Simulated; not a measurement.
# Sc3SiF: a trial structure relaxed, part 2 of 4

The task: take a trial cell of Sc3SiF to zero force and stress, then test the end with a random kick.

DFT PBE, scalar-relativistic, plane waves, PAW. The steps go on from the part before.

## 5. Kick test: the unmoved cell on a coarse mesh

input.yaml

```yaml
crystal:
  lattice:
    - [0.0, 4.3881276336, 0.0]
    - [0.0, 0.0, 4.3881276336]
    - [8.7762552672, 0.0, 0.0]
  atoms:
    - { symbol: Sc, position: [0.5, 0.0, 0.25] }
    - { symbol: Sc, position: [0.5, 0.0, 0.75] }
    - { symbol: Sc, position: [1.0, 0.5, 0.25] }
    - { symbol: Sc, position: [1.0, 0.5, 0.75] }
    - { symbol: Sc, position: [0.5, 0.5, 0.0] }
    - { symbol: Sc, position: [0.5, 0.5, 0.5] }
    - { symbol: Si, position: [0.0, 1.0, 0.5] }
    - { symbol: Si, position: [0.0, 0.0, 1.0] }
    - { symbol: F, position: [0.5, 0.5, 0.25] }
    - { symbol: F, position: [0.5, 0.5, 0.75] }
basis:
  ecutwfc: 420
kpoints:
  mp_grid: { grid: [6, 6, 4] }
hamiltonian:
  xc: pbe
scf:
  occupations: { method: gaussian, width: 0.2 }
  lower_state_search: "off"
output:
  forces: true
  stress: true
  eigenvalues: true
```

On the command line:

```bash
> dft run input.yaml --threads 1 --pin off --max-ram 2560MiB --backend cpu --events-out ev --progress --plain --runs-dir out
```

The log of the run (excerpt; [...] marks lines left out):

```text
[...]
SCF converged after 7 iterations
Free energy (F): -15707.769552 eV
[...]
E sigma→0 (E₀):  -15707.673920 eV
Entropy (-TS):   -0.191263 eV (-19.126 meV/atom)
Fermi energy:    11.569950 eV
[...]
--- Forces (eV/Å), atoms counted from 1 ---
  atom   1  Sc     0.00000000     0.00000000     0.00000000
  atom   2  Sc     0.00000000     0.00000000     0.00000000
  atom   3  Sc     0.00000000    -0.00000000     0.00000000
[...]
  atom   5  Sc     0.00000000     0.00000000     0.00000000
  atom   6  Sc     0.00000000     0.00000000     0.00000000
  atom   7  Si     0.00000000    -0.00000000     0.00000000
  atom   8  Si     0.00000000    -0.00000000     0.00000000
[...]
--- Stress (GPa, compression-positive) ---
        0.072005      -0.000000       0.000000
       -0.000000       0.057562       0.000000
        0.000000      -0.000000       0.057562
  P = ⅓ Tr σ = 0.0624 GPa (0.624 kbar)
--- Band table (eV; the first three rows and the last of 30) ---
[...]
```

It took 19 s on 1 thread of Intel Xeon at 2.70GHz, shared host; peak memory 0.55 GiB.

The cell holds 10 atoms, 2 times the relaxed one.

## 6. Random kick, then relaxation

Atoms are moved at random (σ = 0.15 Å a coordinate) and the cell is strained at random (σ = 1.5 % a component).

input.yaml

```yaml
crystal:
  lattice:
    - [0.0371394504, 4.4304932051, -0.0067692406]
    - [0.0527519933, -0.0067692406, 4.4329867196]
    - [8.8684563839, 0.0742789008, 0.1055039866]
  atoms:
    - { symbol: Sc, position: [0.4907044451, 0.0313795936, 0.252869438] }
    - { symbol: Sc, position: [0.472758996, 0.0081090749, 0.7587287233] }
    - { symbol: Sc, position: [1.0202124538, 0.5252854502, 0.2547992574] }
    - { symbol: Sc, position: [1.0662911418, 0.4824468152, 0.7259069184] }
    - { symbol: Sc, position: [0.5220885066, 0.4240875033, -0.0019329239] }
    - { symbol: Sc, position: [0.5062197445, 0.4924580936, 0.523960164] }
    - { symbol: Si, position: [0.0269624329, 0.9795867565, 0.5067720017] }
    - { symbol: Si, position: [-0.0649104349, 0.0614986283, 0.9846634335] }
    - { symbol: F, position: [0.4720178059, 0.4500451599, 0.2455398241] }
    - { symbol: F, position: [0.4876549082, 0.5451029245, 0.7486931635] }
basis:
  ecutwfc: 420
kpoints:
  mp_grid: { grid: [6, 6, 4] }
hamiltonian:
  xc: pbe
scf:
  occupations: { method: gaussian, width: 0.2 }
  lower_state_search: "off"
output:
  forces: true
  stress: true
  eigenvalues: true
relax:
  adjacent_minimum: "off"
  f_tol: 0.025
  max_steps: 60
  cell: { stress_tol: 0.25 }
```

On the command line:

```bash
> dft run input.yaml --threads 1 --pin off --max-ram 2560MiB --backend cpu --events-out ev --progress --plain --runs-dir out
```

The log of the run:

```text
Warning: RAYON_NUM_THREADS=1 ignored (pool sized by the plan → 1); use --threads N
[... 10 set-up lines as earlier in the session ...]
Crystal: 10 atoms, lattice volume = 174.142 Å³
Basis set: ecut = 420 eV, 3439 PW (Γ), exchange–correlation on 60×60×120 points (8 copies of the dense FFT grid, shifted against one another)
Bands: 54, of which v1, the nominal top of the filled ones, is band 44 counted from 1 (43 counted from 0)
Symmetry: 1 space group operations
Space group: P1 (ITA 1), of the structure as read, at distance tolerance 5.6e-5 Å
k-points: 76 of 144 (time reversal used)
[... 10 set-up lines as earlier in the session ...]
SCF iter   1: F=—  HF=-15704.935818 eV  |F-HF|=—  |Δ(HF+E_count)|=         —  Δρ=1.07e-2  dr2=1.31e0  ethr=1.77e-3  ⟨swp⟩=5.9  Hψ=16744  notcnv=0
preconditioner: auto → Kerker (q_TF=auto, 2.435 Å⁻¹)  [metal: Δε(μ)=0.004 eV  Ē_g=6.277 eV  σ=0.200 eV  W_gap=0.01  n_scr=40 (ndim 8)  ℏωp=16.9 eV  f_vac=0.000  D(μ)=10.40/eV (n_scr^D=116)]
SCF iter   2: F=—  HF=-15704.901018 eV  |F-HF|=—  |Δ(HF+E_count)|=   3.48e-2  Δρ=4.99e-3  dr2=2.87e-1  ethr=1.49e-3  ⟨swp⟩=1.0  Hψ=4788  notcnv=0
SCF iter   3: F=—  HF=-15704.891512 eV  |F-HF|=—  |Δ(HF+E_count)|=   9.51e-3  Δρ=1.17e-3  dr2=2.74e-3  ethr=3.26e-4  ⟨swp⟩=1.0  Hψ=4098  notcnv=0
SCF iter   4: F=—  HF=-15704.891560 eV  |F-HF|=—  |Δ(HF+E_count)|=   4.73e-5  Δρ=4.11e-4  dr2=3.85e-4  ethr=3.12e-6  ⟨swp⟩=2.5  Hψ=6899  notcnv=0
SCF iter   5: F=—  HF=-15704.891518 eV  |F-HF|=—  |Δ(HF+E_count)|=   4.18e-5  Δρ=1.09e-4  dr2=3.30e-5  ethr=4.38e-7  ⟨swp⟩=2.0  Hψ=5495  notcnv=0
SCF iter   6: F=—  HF=-15704.892339 eV  |F-HF|=—  |Δ(HF+E_count)|=   8.21e-4  Δρ=6.18e-5  dr2=4.70e-6  ethr=3.75e-8  ⟨swp⟩=2.0  Hψ=7480  notcnv=0
SCF iter   7: F=—  HF=-15704.892338 eV  |F-HF|=—  |Δ(HF+E_count)|=   5.34e-7  Δρ=2.51e-5  dr2=6.38e-7  ethr=5.34e-9  ⟨swp⟩=2.0  Hψ=6774  notcnv=0
SCF iter   8: F=-15704.892338 eV  HF=-15704.892338 eV  |F-HF|=2.03e-8  |Δ(HF+E_count)|=   7.86e-8  Δρ=4.90e-6  dr2=4.44e-8  ethr=1.14e-10  ⟨swp⟩=8.7  Hψ=15330  notcnv=0
SCF 1 converged in 8 iterations: F = -15704.892338 eV  dr2 = 4.44e-8
relax step   1: F+E_penalty+E_count = -15704.89233817 eV  Δ(F+E_penalty+E_count) = +0.000e0 eV  max|allowed force component| = 5.337e0 eV/Å  Δτ_max = 0.0000 Å  P = +6.667 GPa  Ω = 174.142 Å³  (8 SCF iters, dr2 threshold 1.00e-7 eV, accepted)
Crystal: 10 atoms, lattice volume = 170.355 Å³
Basis set: ecut = 420 eV, 3363 PW (Γ), exchange–correlation on 60×60×120 points (8 copies of the dense FFT grid, shifted against one another)
[... 2 set-up lines as earlier in the session ...]
SCF iter   1: F=—  HF=-15707.785859 eV  |F-HF|=—  |Δ(HF+E_count)|=         —  Δρ=3.19e-2  dr2=8.83e0  ethr=3.10e-3  ⟨swp⟩=8.7  Hψ=17577  notcnv=0
preconditioner: auto → Kerker (q_TF=auto, 2.444 Å⁻¹)  [metal: Δε(μ)=0.004 eV  Ē_g=6.218 eV  σ=0.200 eV  W_gap=0.01  n_scr=38 (ndim 8)  ℏωp=17.1 eV  f_vac=0.000  D(μ)=9.51/eV (n_scr^D=84)]
SCF iter   2: F=—  HF=-15707.225465 eV  |F-HF|=—  |Δ(HF+E_count)|=   5.60e-1  Δρ=1.54e-2  dr2=2.11e0  ethr=3.10e-3  ⟨swp⟩=2.0  Hψ=5278  notcnv=0  defer=24
SCF iter   3: F=—  HF=-15706.991933 eV  |F-HF|=—  |Δ(HF+E_count)|=   2.34e-1  Δρ=3.79e-3  dr2=4.75e-2  ethr=2.40e-3  ⟨swp⟩=2.0  Hψ=4981  notcnv=0  defer=24
SCF iter   4: F=—  HF=-15706.986406 eV  |F-HF|=—  |Δ(HF+E_count)|=   5.53e-3  Δρ=2.24e-3  dr2=6.27e-3  ethr=5.40e-5  ⟨swp⟩=2.0  Hψ=5536  notcnv=0  defer=24
SCF iter   5: F=—  HF=-15706.984947 eV  |F-HF|=—  |Δ(HF+E_count)|=   1.46e-3  Δρ=3.95e-4  dr2=3.90e-4  ethr=7.13e-6  ⟨swp⟩=2.0  Hψ=6952  notcnv=0  defer=24
SCF iter   6: F=—  HF=-15706.984342 eV  |F-HF|=—  |Δ(HF+E_count)|=   6.04e-4  Δρ=1.38e-4  dr2=3.07e-5  ethr=4.43e-7  ⟨swp⟩=2.0  Hψ=6648  notcnv=0  defer=26
SCF iter   7: F=—  HF=-15706.984341 eV  |F-HF|=—  |Δ(HF+E_count)|=   1.60e-6  Δρ=3.21e-5  dr2=3.47e-6  ethr=3.49e-8  ⟨swp⟩=2.0  Hψ=5752  notcnv=0  defer=26
SCF iter   8: F=-15706.984341 eV  HF=-15706.984341 eV  |F-HF|=5.93e-8  |Δ(HF+E_count)|=   2.26e-7  Δρ=9.03e-6  dr2=1.57e-7  ethr=1.14e-9  ⟨swp⟩=10.2  Hψ=17447  notcnv=0
SCF 2 converged in 8 iterations: F = -15706.984341 eV  dr2 = 1.57e-7
relax step   2: F+E_penalty+E_count = -15706.98434053 eV  Δ(F+E_penalty+E_count) = -2.092e0 eV  max|allowed force component| = 2.280e0 eV/Å  Δτ_max = 0.1916 Å  P = +2.687 GPa  Ω = 170.355 Å³  energy of the carried Pulay correction = +3.696e-3 eV  (8 SCF iters, dr2 threshold 1.00e-6 eV, accepted)
Crystal: 10 atoms, lattice volume = 169.500 Å³
Basis set: ecut = 420 eV, 3343 PW (Γ), exchange–correlation on 60×60×120 points (8 copies of the dense FFT grid, shifted against one another)
SCF iter   1: F=—  HF=-15708.568427 eV  |F-HF|=—  |Δ(HF+E_count)|=         —  Δρ=3.27e-2  dr2=4.64e0  ethr=3.10e-3  ⟨swp⟩=9.1  Hψ=17950  notcnv=0
preconditioner: auto → Kerker (q_TF=auto, 2.446 Å⁻¹)  [metal: Δε(μ)=0.006 eV  Ē_g=6.275 eV  σ=0.200 eV  W_gap=0.02  n_scr=38 (ndim 8)  ℏωp=17.1 eV  f_vac=0.000  D(μ)=9.31/eV (n_scr^D=76)]
SCF iter   2: F=—  HF=-15708.023440 eV  |F-HF|=—  |Δ(HF+E_count)|=   5.45e-1  Δρ=1.67e-2  dr2=1.36e0  ethr=3.10e-3  ⟨swp⟩=2.0  Hψ=5419  notcnv=0  defer=12
SCF iter   3: F=—  HF=-15707.755755 eV  |F-HF|=—  |Δ(HF+E_count)|=   2.68e-1  Δρ=4.22e-3  dr2=3.72e-2  ethr=1.55e-3  ⟨swp⟩=2.1  Hψ=6163  notcnv=0  defer=12
SCF iter   4: F=—  HF=-15707.747097 eV  |F-HF|=—  |Δ(HF+E_count)|=   8.66e-3  Δρ=1.75e-3  dr2=5.40e-3  ethr=4.23e-5  ⟨swp⟩=2.0  Hψ=5974  notcnv=0  defer=12
SCF iter   5: F=—  HF=-15707.746088 eV  |F-HF|=—  |Δ(HF+E_count)|=   1.01e-3  Δρ=3.52e-4  dr2=1.86e-4  ethr=6.13e-6  ⟨swp⟩=2.0  Hψ=5724  notcnv=0  defer=12
SCF iter   6: F=—  HF=-15707.748070 eV  |F-HF|=—  |Δ(HF+E_count)|=   1.98e-3  Δρ=9.88e-5  dr2=1.47e-5  ethr=2.12e-7  ⟨swp⟩=2.0  Hψ=7134  notcnv=0  defer=20
SCF iter   7: F=—  HF=-15707.748072 eV  |F-HF|=—  |Δ(HF+E_count)|=   1.10e-6  Δρ=2.17e-5  dr2=1.13e-6  ethr=1.67e-8  ⟨swp⟩=2.3  Hψ=6865  notcnv=0  defer=20
SCF iter   8: F=-15707.748071 eV  HF=-15707.748071 eV  |F-HF|=6.18e-8  |Δ(HF+E_count)|=   6.49e-8  Δρ=8.21e-6  dr2=9.63e-8  ethr=1.14e-9  ⟨swp⟩=10.1  Hψ=16633  notcnv=0
SCF 3 converged in 8 iterations: F = -15707.748071 eV  dr2 = 9.63e-8
relax step   3: F+E_penalty+E_count = -15707.74807141 eV  Δ(F+E_penalty+E_count) = -7.637e-1 eV  max|allowed force component| = 4.227e-1 eV/Å  Δτ_max = 0.2000 Å  P = +0.088 GPa  Ω = 169.500 Å³  energy of the carried Pulay correction = +4.542e-3 eV  (8 SCF iters, dr2 threshold 1.00e-6 eV, accepted)
[... 12 lines left out ...]
relax step   4: F+E_penalty+E_count = -15707.76173919 eV  Δ(F+E_penalty+E_count) = -1.367e-2 eV  max|allowed force component| = 1.937e-1 eV/Å  Δτ_max = 0.1502 Å  P = -0.471 GPa  Ω = 172.094 Å³  energy of the carried Pulay correction = +1.989e-3 eV  (8 SCF iters, dr2 threshold 1.00e-6 eV, accepted)
[... 12 lines left out ...]
relax step   5: F+E_penalty+E_count = -15707.78612888 eV  Δ(F+E_penalty+E_count) = -2.439e-2 eV  max|allowed force component| = 6.977e-2 eV/Å  Δτ_max = 0.0907 Å  P = +0.091 GPa  Ω = 169.601 Å³  energy of the carried Pulay correction = +4.442e-3 eV  (7 SCF iters, dr2 threshold 1.00e-6 eV, accepted)
[... 12 lines left out ...]
relax step   6: F+E_penalty+E_count = -15707.79113938 eV  Δ(F+E_penalty+E_count) = -5.010e-3 eV  max|allowed force component| = 5.495e-3 eV/Å  Δτ_max = 0.0376 Å  P = +0.044 GPa  Ω = 170.013 Å³  energy of the carried Pulay correction = +4.034e-3 eV  (7 SCF iters, dr2 threshold 4.18e-7 eV, accepted)
[... 1 set-up line as earlier in the session ...]
iter 1 solved again at ethr=1.52e-7 eV; its pass at ethr=3.10e-3 eV (dr2=1.34e-4 eV) is discarded
SCF iter   1: F=—  HF=-15707.787253 eV  |F-HF|=—  |Δ(HF+E_count)|=         —  Δρ=1.34e-4  dr2=4.55e-6  ethr=1.52e-7  ⟨swp⟩=5.0  Hψ=27413  notcnv=0
preconditioner: auto → Kerker (q_TF=auto, 2.445 Å⁻¹)  [metal: Δε(μ)=0.004 eV  Ē_g=6.354 eV  σ=0.200 eV  W_gap=0.01  n_scr=38 (ndim 8)  ℏωp=17.1 eV  f_vac=0.000  D(μ)=7.95/eV (n_scr^D=60)]
SCF iter   2: F=—  HF=-15707.787947 eV  |F-HF|=—  |Δ(HF+E_count)|=   6.93e-4  Δρ=6.09e-5  dr2=9.47e-7  ethr=5.17e-9  ⟨swp⟩=2.0  Hψ=7618  notcnv=0
SCF iter   3: F=—  HF=-15707.787948 eV  |F-HF|=—  |Δ(HF+E_count)|=   1.31e-6  Δρ=2.03e-5  dr2=1.19e-7  ethr=1.08e-9  ⟨swp⟩=2.0  Hψ=4560  notcnv=0
iter 4 did not close the SCF: its close was put off for the readings that it lacked (scf_convergence_deferred on its scf_iter line)
SCF iter   4: F=-15707.787948 eV  HF=-15707.787948 eV  |F-HF|=9.37e-10  |Δ(HF+E_count)|=   1.63e-7  Δρ=1.14e-6  dr2=2.49e-9  ethr=1.35e-10  ⟨swp⟩=2.0  Hψ=6792  notcnv=0
iter 5 did not close the SCF: its close was put off for the readings that it lacked (scf_convergence_deferred on its scf_iter line)
SCF iter   5: F=-15707.787948 eV  HF=-15707.787948 eV  |F-HF|=2.13e-10  |Δ(HF+E_count)|=  4.37e-11  Δρ=3.40e-7  dr2=3.60e-10  ethr=2.82e-12  ⟨swp⟩=2.2  Hψ=5255  notcnv=0
SCF iter   6: F=-15707.787948 eV  HF=-15707.787948 eV  |F-HF|=3.64e-12  |Δ(HF+E_count)|=  6.00e-11  Δρ=8.64e-8  dr2=1.90e-11  ethr=1.00e-12  ⟨swp⟩=2.8  Hψ=11230  notcnv=0
SCF 7 converged in 6 iterations: F = -15707.787948 eV  dr2 = 1.90e-11
relax step   7: F+E_penalty+E_count = -15707.78794814 eV  Δ(F+E_penalty+E_count) = +3.191e-3 eV  max|allowed force component| = 5.472e-3 eV/Å  Δτ_max = 0.0000 Å  P = +0.012 GPa  Ω = 170.013 Å³  stress off target by 7.58e-2 GPa  SCF on the basis re-selected at this cell (its energy is not comparable with the rows above)  (6 SCF iters)
basis re-selected at this cell: Δ(F+E_penalty+E_count) = +3.191e-3 eV, ΔP = -0.032 GPa vs the last step (what re-selecting the basis moved, of the pressure what is left beyond the Pulay correction that the steps carried, after the strain that the cell walked since its last selection, with what the two solves' SCF thresholds leave and, on support functions, any second-order correction that the steps lacked; it is no measure of the basis error at this ecutwfc). This SCF's stress stands 7.58e-2 GPa from its target on what of the cell is left free (relax.cell.stress_tol is 2.50e-1 GPa) and its largest allowed force component is 5.47e-3 eV/Å (relax.f_tol is 2.50e-2 eV/Å): within both
SCF converged after 6 iterations
Free energy (F): -15707.787948 eV
Harris-Foulkes:  -15707.787948 eV  (|F-HF|=3.64e-12)
Internal energy: -15707.629012 eV  (E = F + TS)
E sigma→0 (E₀):  -15707.708480 eV
Entropy (-TS):   -0.158936 eV (-15.894 meV/atom)
Fermi energy:    11.484206 eV
--- Per-component energies (eV) ---
  E_band       = -911.834315
  E_kinetic    = 2080.138724
  E_local      = -6768.048062  (includes V_loc(G=0)·N_el)
  E_nonlocal   = 705.155169
  E_hartree    = 2497.166215
  E_xc         = -901.109816
  E_vxc        = -1080.477315  (∫ρ·V_xc dr)
  E_paw        = -7165.389634  (= ΣΔE_a)
  E_vpaw       = -842.939397  (= ΣTr[D̂ρ^β])
  E_aug_tail   = 0.004217  (compensation charges beyond the density's cutoff)
  E_ewald      = -6155.545824
  E_smearing   = -0.158936  (= −TS)
  E_closure    = -0.000000  (closes the sum)
  Σ components = -15707.787948   (vs F -15707.787948, Δ=0.00e0)
--- Forces (eV/Å), atoms counted from 1 ---
  atom   1  Sc    -0.00030261     0.00432734     0.00103195
  atom   2  Sc    -0.00021238     0.00405422    -0.00142609
  atom   3  Sc    -0.00547148    -0.00086985     0.00143888
  atom   4  Sc     0.00234422    -0.00115458     0.00047014
  atom   5  Sc    -0.00001493    -0.00494534     0.00163488
  atom   6  Sc    -0.00005756    -0.00503475    -0.00013508
  atom   7  Si     0.00033919    -0.00082341    -0.00162382
  atom   8  Si     0.00076688     0.00070465    -0.00077195
  atom   9  F      0.00198792     0.00193629    -0.00082831
  atom  10  F      0.00062907     0.00123055     0.00019032
  max |Σ_I F_I| component: 5.75e-4 eV/Å
--- Stress (GPa, compression-positive) ---
       -0.032659      -0.013391      -0.031527
       -0.013391       0.003536      -0.008407
       -0.031527      -0.008407       0.066381
  P = ⅓ Tr σ = 0.0124 GPa (0.124 kbar)
--- Band table (eV; the first three rows and the last of 76) ---
  k-point 0: bands = ["-38.2556", "-38.2125", "-38.1661", "-38.1267", "-38.1234", "-38.1198", "-18.2275", "-17.4362", "-17.2271", "-17.2235", "-17.1672", "-17.1587", "-17.0372", "-16.8838", "-16.8134", "-16.8008", "-16.7657", "-16.7575", "-16.7530", "-16.7354", "-16.7269", "-16.7103", "-16.6943", "-16.6871", "-16.6858", "-15.8866", "0.8227", "1.5488", "1.5514", "1.6031", "1.6219", "1.6230", "2.8520", "3.7845", "7.0945", "9.4601", "9.4715", "9.8740", "10.0849", "10.1983", "10.2004", "10.2727", "10.7633", "10.9571", "10.9618", "10.9633", "11.2939", "12.2921", "12.4703", "12.6369", "12.7757", "12.8144", "13.1375", "13.2454"]
  k-point 1: bands = ["-38.2512", "-38.2223", "-38.1571", "-38.1286", "-38.1234", "-38.1216", "-18.1571", "-17.6588", "-17.2227", "-17.2181", "-17.1784", "-17.1703", "-16.9143", "-16.8783", "-16.8084", "-16.7914", "-16.7759", "-16.7567", "-16.7520", "-16.7395", "-16.7212", "-16.7083", "-16.7021", "-16.6911", "-16.5523", "-15.9827", "0.9279", "1.4754", "1.5594", "1.5619", "1.6118", "1.6122", "2.9675", "3.6088", "7.4492", "9.3252", "9.5280", "9.5406", "9.9362", "10.0083", "10.3146", "10.3485", "10.6756", "10.9320", "11.0412", "11.1971", "11.3283", "11.9230", "12.2674", "12.3465", "12.7873", "12.8084", "13.2728", "13.3606"]
  k-point 2: bands = ["-38.2408", "-38.2367", "-38.1466", "-38.1340", "-38.1234", "-38.1227", "-17.9620", "-17.9484", "-17.2034", "-17.2015", "-17.1963", "-17.1948", "-16.8762", "-16.8725", "-16.7978", "-16.7895", "-16.7777", "-16.7646", "-16.7468", "-16.7441", "-16.7140", "-16.7083", "-16.7018", "-16.7007", "-16.2431", "-16.2374", "1.1898", "1.1932", "1.5852", "1.5857", "1.5870", "1.5874", "3.2582", "3.2627", "8.3056", "8.3118", "9.7166", "9.7174", "9.7291", "9.7421", "10.4948", "10.5013", "10.5908", "10.5914", "11.3638", "11.3785", "11.6789", "11.6830", "11.7684", "11.7807", "13.0903", "13.1036", "13.1246", "13.1285"]
  k-point 75: bands = ["-38.1797", "-38.1709", "-38.1709", "-38.1691", "-38.1551", "-38.1483", "-18.9342", "-18.9308", "-17.0098", "-17.0097", "-16.9629", "-16.9603", "-16.9524", "-16.9439", "-16.9058", "-16.8970", "-16.8075", "-16.8074", "-16.6734", "-16.6702", "-16.6661", "-16.6590", "-16.6119", "-16.6118", "-15.3323", "-15.3294", "0.7048", "0.7068", "0.7197", "0.7202", "1.0801", "1.0812", "4.1362", "4.1410", "8.4025", "8.4103", "8.4323", "8.4351", "9.1943", "9.1972", "10.9617", "10.9813", "11.3905", "11.4118", "11.4489", "11.4512", "12.2905", "12.3009", "12.3041", "12.3159", "12.7671", "12.7732", "13.7706", "13.7875"]
--- Relaxed structure (6 steps of the walk, 6 accepted, 1 SCFs on fresh bases) ---
  F+E_penalty+E_count = -15707.78794814 eV   max|allowed force component| = 5.472e-3 eV/Å   (the final SCF, on the basis selected at the relaxed cell)
  cell:  # Å, volume = 170.0131 Å³
    - [0.0008761487788768266, 4.420022801594574, 0.0011719560873290286]
    - [0.0024506350422225792, 0.0011072473644971907, 4.383856676515749]
    - [8.774084672847719, 0.002342021356936972, 0.004848954068081224]
  atoms:
    - { symbol: Sc, position: [0.5245964204150105, 1.2329607495844912e-5, 0.24995523744426723] }
    - { symbol: Sc, position: [0.5246518098468851, 0.000124960522134112, 0.7502038715944654] }
    - { symbol: Sc, position: [0.9905444274691699, 0.4996652251514534, 0.25102212775783683] }
    - { symbol: Sc, position: [0.990615112432349, 0.4997954418415676, 0.7490934808854333] }
    - { symbol: Sc, position: [0.5254712889604872, 0.4998021014948577, -1.7480447747940316e-5] }
    - { symbol: Sc, position: [0.5235734157521433, 0.4999316088433256, 0.4999826726195] }
    - { symbol: Si, position: [-0.01890413950192451, 1.0001751089521878, 0.4999319605476159] }
    - { symbol: Si, position: [-0.01847714720983209, 8.892688979838278e-5, 0.9999228389479976] }
    - { symbol: F, position: [0.4789183870442734, 0.5001603582435885, 0.24972082370177393] }
    - { symbol: F, position: [0.4790104246914388, 0.5002439384535917, 0.7501844669488577] }
```

Run time: 9.1 min. Hardware: 1 thread of Intel Xeon at 2.70GHz, shared host; peak memory 0.79 GiB.

Step by step:

| step | energy from step 1 (eV/cell) | largest force component (eV/Å) | pressure (GPa) | volume (Å³) |
| --- | --- | --- | --- | --- |
| 1 | 0.0000 | 5.3371 | 6.67 | 174.14 |
| 2 | -2.0920 | 2.2795 | 2.69 | 170.35 |
| 3 | -2.8557 | 0.4227 | 0.09 | 169.50 |
| 4 | -2.8694 | 0.1937 | -0.47 | 172.09 |
| 5 | -2.8938 | 0.0698 | 0.09 | 169.60 |
| 6 | -2.8988 | 0.0055 | 0.04 | 170.01 |
| 7 | -2.8956 | 0.0055 | 0.01 | 170.01 |

Step 1 is the start. Step 7 repeats the geometry before it on a plane-wave basis chosen anew for that cell, so its energy need not be comparable with the rows above.

|  | before | after | change |
| --- | --- | --- | --- |
| a (Å) | 4.431 | 4.420 | -0.2 % |
| b (Å) | 4.433 | 4.384 | -1.1 % |
| c (Å) | 8.869 | 8.774 | -1.1 % |
| α (°) | 88.64 | 89.94 | +1.5 % |
| β (°) | 89.04 | 89.97 | +1.0 % |
| γ (°) | 90.17 | 89.97 | -0.2 % |
| volume (Å³/atom) | 17.41 | 17.00 | -2.4 % |
| shortest distance (Å) | 1.858 | 2.159 | +16.2 % |
| space group (0.01 Å) | P1 | P2 | changed |

Change from the reference: -3.5 meV/atom, +0.6 % in volume. At a tolerance of 0.1 Å, which suits this loose relaxation, its space group is P4mm. The end is relaxed again on a finer mesh, to see whether the gain is real. In a metal a coarse mesh leaves noise of tens of meV/atom between unlike cells.

(Continued in part 3 of 4.)
